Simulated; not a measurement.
# GaN (P6_3mc): SCF with error handling from a Python script

The task is an SCF with error handling, for GaN (P6_3mc).

Computed with an electronic-structure code, driven from Python. Level of theory: DFT PBEsol+D3(BJ), plane waves, PAW.

## 1. Starting point

It takes space group P6_3mc (No. 186, hexagonal). Conventional cell: a = 3.212 Å, b = 3.212 Å, c = 10.357 Å, α = 90.00°, β = 90.00°, γ = 120.00°. Ga (site symmetry 3m) is surrounded by 4 N at 1.95 to 2.00 Å. Ga (site symmetry 3m) is surrounded by 3 N at 1.94 Å. N (site symmetry 3m) has 3 Ga at 1.95 Å as nearest neighbours. N (site symmetry 3m) is surrounded by 4 Ga at 1.94 to 2.00 Å.

The script holds or builds the structure itself.

## 2. The script

Input file gan_robust.py:

```python
'''Fall back on smearing if GaN turns out to have no gap.'''

import logging
import sys
import warnings

import dft as az

logging.basicConfig(stream=sys.stdout, format='%(name)s: %(message)s')
log = logging.getLogger('gan')
log.setLevel(logging.INFO)

gan = (
    az.Lattice.from_parameters(3.211538, 3.211538, 10.35684, alpha=90.0, beta=90.0, gamma=120.0)
    .atom('Ga', (0.0, 0.0, 0.285868))
    .atom('Ga', (1 / 3, 2 / 3, 0.537349))
    .atom('Ga', (2 / 3, 1 / 3, 0.037349))
    .atom('Ga', (0.0, 0.0, 0.785868))
    .atom('N', (1 / 3, 2 / 3, 0.843745))
    .atom('N', (0.0, 0.0, 0.593038))
    .atom('N', (2 / 3, 1 / 3, 0.343745))
    .atom('N', (0.0, 0.0, 0.093038))
)

job = (
    gan.calculation()
    .functional('pbesol', dispersion='d3bj')
    .basis(18 * az.Ha)
    .kpoints(spacing=0.4)
    .mixing('anderson')
    .scf(max_iterations=200, algorithm='density_mixing')
)

warnings.simplefilter('ignore')
data = None
try:
    outcome = job.occupations('fixed').scf(max_iterations=60).band_table().run(threads=1)
    kinds = {n['data']['kind'] for n in outcome.notices if n['data'].get('severity') != 'audit'}
    print('fixed occupations: gap by band count', round(outcome.report['gap_by_band_count_ev'], 3), 'eV, notices', sorted(kinds))
    if outcome.report['gap_by_band_count_ev'] > 0.1:
        data = outcome.report
except az.DftError as error:
    print(type(error).__name__, 'under fixed occupations:', str(error)[:140])
if data is None:
    data = job.occupations('fermi_dirac', width=0.1).run(threads=1).report
    print('smeared: TS =', round(data['entropy_ts_ev'], 5), 'eV')
log.info(f'F = {data["free_energy_ev"]:.5f} eV')
```

## 3. The run

Launch:

```sh
$ python gan_robust.py
```

Standard output:

```text
fixed occupations: gap by band count 0.778 eV, notices []
gan: F = -16490.78551 eV
```

Wall time 3.1 s (1 thread of Intel Xeon 6975P-C (Granite Rapids), shared host); peak memory 0.39 GiB.

## 4. What the engine kept of the run

From the engine's report, whether the script printed it or not:

```
                                                                  item         value
                                                     SCF cycles in all             8
                                                       k-points solved            14
                                                           plane waves          2275
                                                                 bands            44
                                                     valence electrons            72
                                                      free energy (eV)  -16490.78551
                                                      Fermi level (eV)         9.865
lowest empty less highest filled level on the mesh, by band count (eV)         0.778
```

## 5. Results

| quantity | value |
| --- | --- |
| free energy | -16490.7855 eV (-2061.3482 eV/atom) |
| gap on the mesh | 0.78 eV |

In words: On the mesh the gap is 0.78 eV; the true edges may lie between its points. Caveats:
- This cell is a computed structure, which may not be the phase found in nature.
- Gaps and levels are Kohn-Sham values on a finite set of k-points.
